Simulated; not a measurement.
# FeB2: densities and their differences, part 2 of 2

For FeB2 at its listed geometry, this session asks how the density differs from that of free atoms, which states sit where, how the density follows a moved atom and how the functional moves the density.

DFT PBE, scalar-relativistic, plane waves, PAW. The steps go on from the part before.

### 4 Energy-resolved densities and projections

The windows are set from the levels of the base run, in eV from its Fermi level.

input.yaml

```yaml
crystal:
  lattice:
    - [3.045, 0.0, 0.0]
    - [-1.5225, 2.6370473545, 0.0]
    - [0.0, 0.0, 3.035]
  atoms:
    - { symbol: Fe, position: [0.0, 0.0, 0.0], spin: 2.14 }
    - { symbol: B, position: [0.3333333333, 0.6666666667, 0.5], spin: 0.05 }
    - { symbol: B, position: [0.6666666667, 0.3333333333, 0.5], spin: 0.05 }
magnetization:
  spin_polarized: true
basis:
  ecutwfc: 420
  fft_grid_basis: typed
kpoints:
  mp_grid: { grid: [12, 12, 12] }
hamiltonian:
  xc: pbe
  pseudopotentials: { kind: paw }
scf:
  occupations: { method: gaussian, width: 0.05 }
  n_extra_bands: 9
output:
  forces: true
  stress: false
  eigenvalues: true
  bader: false
  write_density: false
  volumetric_format: npy
  populations: true
  band_densities:
    - { e_range: [-0.25, 0.25] }
    - { e_range: [-1.2, 0.0] }
    - { e_range: [0.0, 1.2] }
    - { e_range: [-14.57, -9.7] }
    - { e_range: [-9.7, -4.85] }
  dos:
    e_range: [-30, 8]
    de: 0.02
    method: { smearing: { sigma: 0.03, scheme: gaussian } }
    projected: { site_lists: { B: [B], Fe: [Fe] } }
checkpoint:
  read: start.run
  write: ck
  compress: false
  write_wavefunctions: false
  write_every: 100000
```

Started as:

```bash
> dft run input.yaml --threads 2 --pin off --max-ram 4096MiB --backend cpu --events-out ev --progress --plain --runs-dir out
```

What it wrote (excerpt; [...] marks lines left out):

```text
Warning: checkpoint.read: spin seed differs: saved a3a5d16c3e81…, current 225fad5f9fb0…; the loaded state replaces the seed-built initial guess (but the starting_ns of a DFT+U solve that opens without the state's occupation matrices), so the run may converge into the producing seed's [...]
Warning: RAYON_NUM_THREADS=2 ignored (pool sized by the plan → 2); use --threads N
scf.n_extra_bands = 9 over 11 filled bands (N_el = 22.0): the run solves 20 bands
[...]
Pseudopotentials: kind: paw
Pseudopotential: Fe, paw, valence charge 16, recommended cutoff 420 eV (normal), Fe.paw
Pseudopotential: B, paw, valence charge 3, recommended cutoff 420 eV (normal), B.paw
Functional definition: PBE
[...]
Crystal: 3 atoms, lattice volume = 24.370 Å³
Basis set: ecut = 420 eV, 467 PW (Γ), exchange–correlation on 48×48×48 points (8 copies of the dense FFT grid, shifted against one another)
Bands: 20, of which v1, the nominal top of the filled ones, is band 11 counted from 1 (10 counted from 0)
Symmetry: 24 space group operations
[...]
  atom   2  B     -0.00000000     0.00000000    -0.00000000
  atom   3  B     -0.00000000    -0.00000000     0.00000000
[...]
--- Band table (eV; the first three rows and the last of 266) ---
  k-point 0 ↑: bands = ["-73.4900", "-39.7022", "-39.4566", "-39.4566", "0.8303", "10.9277", "10.9706", "10.9706", "13.0155", "13.0155", "13.0864", "16.2991", "16.2991", "20.0104", "20.0104", "22.0787", "22.1294", "25.3261", "30.0515", "36.2875"]
[...]
--- Löwdin populations: 3 sites ---
  site symbol       q [e]    m [muB]
     0     Fe     15.0786     2.1473
     1      B      3.4278     0.0936
     2      B      3.4278     0.0936
  spilling = 0.002992 (of n_electrons = 22.000000)
--- Band densities, each state counted as filled ---
  window                                       electrons  max residual (eV)  cut levels
  e_range: [-0.25, 0.25]             0.510995 + 0.616319             1.2e-4           0
  e_range: [-1.2, 0]                 0.927662 + 0.800347             9.2e-6           0
  e_range: [0, 1.2]                  0.620370 + 2.010995             1.2e-4           0
  e_range: [-14.57, -9.7]            0.960069 + 0.906250             4.7e-6           0
  e_range: [-9.7, -4.85]             2.170139 + 1.693287             4.7e-6           0
```

Run time: 6.2 s. Hardware: 2 threads of Arm Neoverse N1, shared host; peak memory 0.37 GiB.

```
window (eV from the Fermi level)                                  what it holds  electrons a cell                      main Löwdin character
                −14.6 to −9.7 eV   the lower third of the occupied valence band              1.87  B 2s (50 %), B 2p (35 %) and Fe 4s (10 %)
                 −9.7 to −4.8 eV  the middle third of the occupied valence band              3.86  B 2p (60 %), Fe 3d (25 %) and B 2s (15 %)
                  −1.2 to 0.0 eV   the filled states just under the Fermi level              1.73               Fe 3d (70 %) and B 2p (25 %)
               −0.25 to +0.25 eV                  the states at the Fermi level              1.13               Fe 3d (70 %) and B 2p (25 %)
                  0.0 to +1.2 eV     the empty states just over the Fermi level              2.63               Fe 3d (75 %) and B 2p (20 %)
```

Density of the states at the Fermi level, scaled to one electron a cell, in a lattice plane of the grid's cell (edges 3.04 and 3.04 Å, at 0.500 of the third edge), which holds B.

Ten even steps from '0' (3.27 × 10⁻³ per Å³) to '9' (54.78 × 10⁻³ per Å³):
```
000000135689986421000000
000001246899975321000000
000012467999865311000000
001124567788764311000000
112346665556764321100000
234577642356765432111111
456787532468876543222233
678997544689987654444455
899997667999988776556778
999987778999999987778999
887765567788999976679999
655444445678998644579987
433222234567886423578765
211111123456765324677543
100000112346765556664321
000000011346788776542110
000000011356899976421000
000000012357999864210000
000000012468998653100000
000000123578987532100000
```
Columns run along the first of these edges and rows up along the second, over one cell in 24 and 20 even steps from the bottom left corner. Atoms in the plane (fractional): B at (0.33, 0.67), B at (0.67, 0.33).

Projected on a minimal set of atomic orbitals (Löwdin), they are Fe 3d (70 %) and B 2p (25 %). In space (atomic cells sized by Bader volumes) the density divides as Fe about 75 % and B about 25 %. Its net spin polarisation is −9 % (up less down). The states are tightly held on the atoms.

### 5 Moving B2 by 0.05 Å

The shift is (0.000, 0.050, 0.000) Å; all periodic copies of the atom move with it.

input.yaml

```yaml
crystal:
  lattice:
    - [3.045, 0.0, 0.0]
    - [-1.5225, 2.6370473545, 0.0]
    - [0.0, 0.0, 3.035]
  atoms:
    - { symbol: Fe, position: [0.0, 0.0, 0.0], spin: 2.14 }
    - { symbol: B, position: [0.3428136333, 0.6856272667, 0.5], spin: 0.05 }
    - { symbol: B, position: [0.6666666667, 0.3333333333, 0.5], spin: 0.05 }
magnetization:
  spin_polarized: true
basis:
  ecutwfc: 420
  fft_grid_basis: typed
kpoints:
  mp_grid: { grid: [12, 12, 12] }
hamiltonian:
  xc: pbe
  pseudopotentials: { kind: paw }
scf:
  occupations: { method: gaussian, width: 0.05 }
output:
  forces: true
  stress: true
  eigenvalues: true
  bader: true
  write_density: true
  volumetric_format: npy
  populations: true
```

Started as:

```bash
> dft run input.yaml --threads 2 --pin off --max-ram 4096MiB --backend cpu --events-out ev --progress --plain --runs-dir out
```

What it wrote (excerpt; [...] marks lines left out):

```text
Warning: RAYON_NUM_THREADS=2 ignored (pool sized by the plan → 2); use --threads N
[...]
[... 4 set-up lines as earlier in the session ...]
[...]
Crystal: 3 atoms, lattice volume = 24.370 Å³
Basis set: ecut = 420 eV, 467 PW (Γ), exchange–correlation on 48×48×48 points (8 copies of the dense FFT grid, shifted against one another)
Bands: 17, of which v1, the nominal top of the filled ones, is band 11 counted from 1 (10 counted from 0)
Symmetry: 4 space group operations
Space group: Amm2 (ITA 38), of the structure as read, at distance tolerance 2.9e-5 Å
Magnetic group: BNS 38.187 (UNI 285), of the structure as read, at distance tolerance 2.9e-5 Å
k-points: 301 of 1728 (time reversal used)
[...]
  atom   3  B      0.00000000     0.46422749     0.00000000
[...]
--- Stress (GPa, compression-positive) ---
      -14.766192       0.000000       0.000000
        0.000000     -11.648231       0.000000
        0.000000       0.000000      -8.415355
  P = ⅓ Tr σ = -11.6099 GPa (-116.099 kbar)
--- Band table (eV; the first three rows and the last of 602) ---
  k-point 0 ↑: bands = ["-73.4691", "-39.6833", "-39.4569", "-39.4143", "0.8297", "10.8635", "10.9428", "11.0952", "13.0036", "13.0102", "13.1271", "16.0499", "16.5712", "19.6077", "20.4073", "22.0898", "22.1376"]
[...]
--- Löwdin populations: 3 sites ---
  site symbol       q [e]    m [muB]
     0     Fe     15.0820     2.1352
     1      B      3.4262     0.0869
     2      B      3.4258     0.0866
  spilling = 0.003004 (of n_electrons = 22.000000)
--- Bader charges: 3 sites ---
  site symbol  charge [e]  shift [e]    m [muB]
     0     Fe      0.7779     0.0039     2.1827
     1      B     -0.3901     0.0020     0.0586
     2      B     -0.3877     0.0019     0.0581
  estimated error of the sums over rays = 6.5e-4 e
```

It took 75 s on 2 threads of Arm Neoverse N1, shared host; peak memory 0.54 GiB.

Change of the density less the rigid motion of the neutral atom's own density.

About 0.05 e is rearranged in the cell. The largest gain outside the cores, 0.05 e/Å³, lies at the edge of the B core regions, and the largest loss, 0.03 e/Å³, at the edge of the B core regions.

The force on it changes by 0.54 eV/Å along the move, against it: a stiffness of about 11 eV/Å² for this sublattice shift.

### 6 The same cell with LDA

input.yaml

```yaml
crystal:
  lattice:
    - [3.045, 0.0, 0.0]
    - [-1.5225, 2.6370473545, 0.0]
    - [0.0, 0.0, 3.035]
  atoms:
    - { symbol: Fe, position: [0.0, 0.0, 0.0], spin: 2.14 }
    - { symbol: B, position: [0.3333333333, 0.6666666667, 0.5], spin: 0.05 }
    - { symbol: B, position: [0.6666666667, 0.3333333333, 0.5], spin: 0.05 }
magnetization:
  spin_polarized: true
basis:
  ecutwfc: 420
  fft_grid_basis: typed
kpoints:
  mp_grid: { grid: [12, 12, 12] }
hamiltonian:
  xc: lda
  pseudopotentials: { kind: paw }
scf:
  occupations: { method: gaussian, width: 0.05 }
output:
  forces: true
  stress: true
  eigenvalues: true
  bader: true
  write_density: true
  volumetric_format: npy
  populations: true
```

Started as:

```bash
> dft run input.yaml --threads 2 --pin off --max-ram 4096MiB --backend cpu --events-out ev --progress --plain --runs-dir out
```

What it wrote (excerpt; [...] marks lines left out):

```text
Warning: RAYON_NUM_THREADS=2 ignored (pool sized by the plan → 2); use --threads N
[...]
[... 3 set-up lines as earlier in the session ...]
Functional definition: SPW92
[...]
Crystal: 3 atoms, lattice volume = 24.370 Å³
Basis set: ecut = 420 eV, 467 PW (Γ)
Bands: 17, of which v1, the nominal top of the filled ones, is band 11 counted from 1 (10 counted from 0)
[... 2 set-up lines as earlier in the session ...]
Magnetic group: BNS 191.233 (UNI 1463), of the structure as read, at distance tolerance 2.9e-5 Å
k-points: 133 of 1728
[...]
Starting moments: Σ|m| = 2.24 μB on 3 of 3 sites
[...]
  atom   3  B      0.00000000    -0.00000000     0.00000000
[...]
--- Stress (GPa, compression-positive) ---
      -29.746588      -0.000000      -0.000000
       -0.000000     -29.746588      -0.000000
       -0.000000      -0.000000     -30.252709
  P = ⅓ Tr σ = -29.9153 GPa (-299.153 kbar)
--- Band table (eV; the first three rows and the last of 266) ---
  k-point 0 ↑: bands = ["-72.4917", "-39.0875", "-38.8598", "-38.8598", "0.6411", "10.9184", "10.9184", "11.1101", "12.7179", "13.0811", "13.0811", "16.1834", "16.1834", "19.6700", "19.6700", "21.8279", "22.0393"]
[...]
--- Löwdin populations: 3 sites ---
  site symbol       q [e]    m [muB]
     0     Fe     15.1794     1.5235
     1      B      3.3767     0.0398
     2      B      3.3767     0.0398
  spilling = 0.003049 (of n_electrons = 22.000000)
--- Bader charges: 3 sites ---
  site symbol  charge [e]  shift [e]    m [muB]
     0     Fe      0.6401     0.0033     1.5453
     1      B     -0.3201     0.0016     0.0257
     2      B     -0.3200     0.0016     0.0257
  estimated error of the sums over rays = 3.7e-4 e
```

It took 28 s on 2 threads of Arm Neoverse N1, shared host; peak memory 0.37 GiB.

Density with LDA less that of the base run, valid outside the PAW spheres.

The difference in a lattice plane of the grid's cell (edges 3.04 and 3.04 Å, at 0.500 of the third edge), which holds B.

Ten even steps from '0' (-21.13 × 10⁻³ e/Å³) to '9' (4.29 × 10⁻³ e/Å³):
```
998776542100011345678899
987765433222223455678899
876655544444444455677888
765555566676655555667777
554456778887755445566666
443456788887643344555555
222357888876432234455543
111357888764211123455432
001357887642000134555320
001356765310001356765310
002355543100024678875310
123455432111246788875311
234555443223467888875322
455555544334678888765434
566666554455778887765445
777776655555667666555556
888877655444444444555667
999887655432222233456778
999887654311000124567789
999876543200000234567899
```
Columns run along the first of these edges and rows up along the second, over one cell in 24 and 20 even steps from the bottom left corner. Atoms in the plane (fractional): B at (0.33, 0.67), B at (0.67, 0.33).

> How does the change of level move the electrons?

- LDA has more density at the edge of the Fe core regions (up to 0.04 e/Å³) and less 0.9 Å from a B nucleus (by 0.02 e/Å³).
- Bader charges are Fe +0.78 and B −0.39 e with PBE and Fe +0.64 and B −0.32 e with LDA.
- The integrated |spin density| goes from 2.4 to 1.7 μB a cell.

### 7 Outcome

The summary covers parts 1 to 2.

| quantity | value |
| --- | --- |
| gap on the mesh | none (metal) |
| pressure | -11.8 GPa |
| Bader charges | Fe +0.78, B -0.39 e |
| moment | 2.33 μB/cell |
| the states at the Fermi level | Fe 3d (70 %) and B 2p (25 %) |
| stiffness against the shift of B2 | 10.8 eV/Å² |
| with LDA | gap none (metal), -29.9 GPa, 28 s against 28 s |
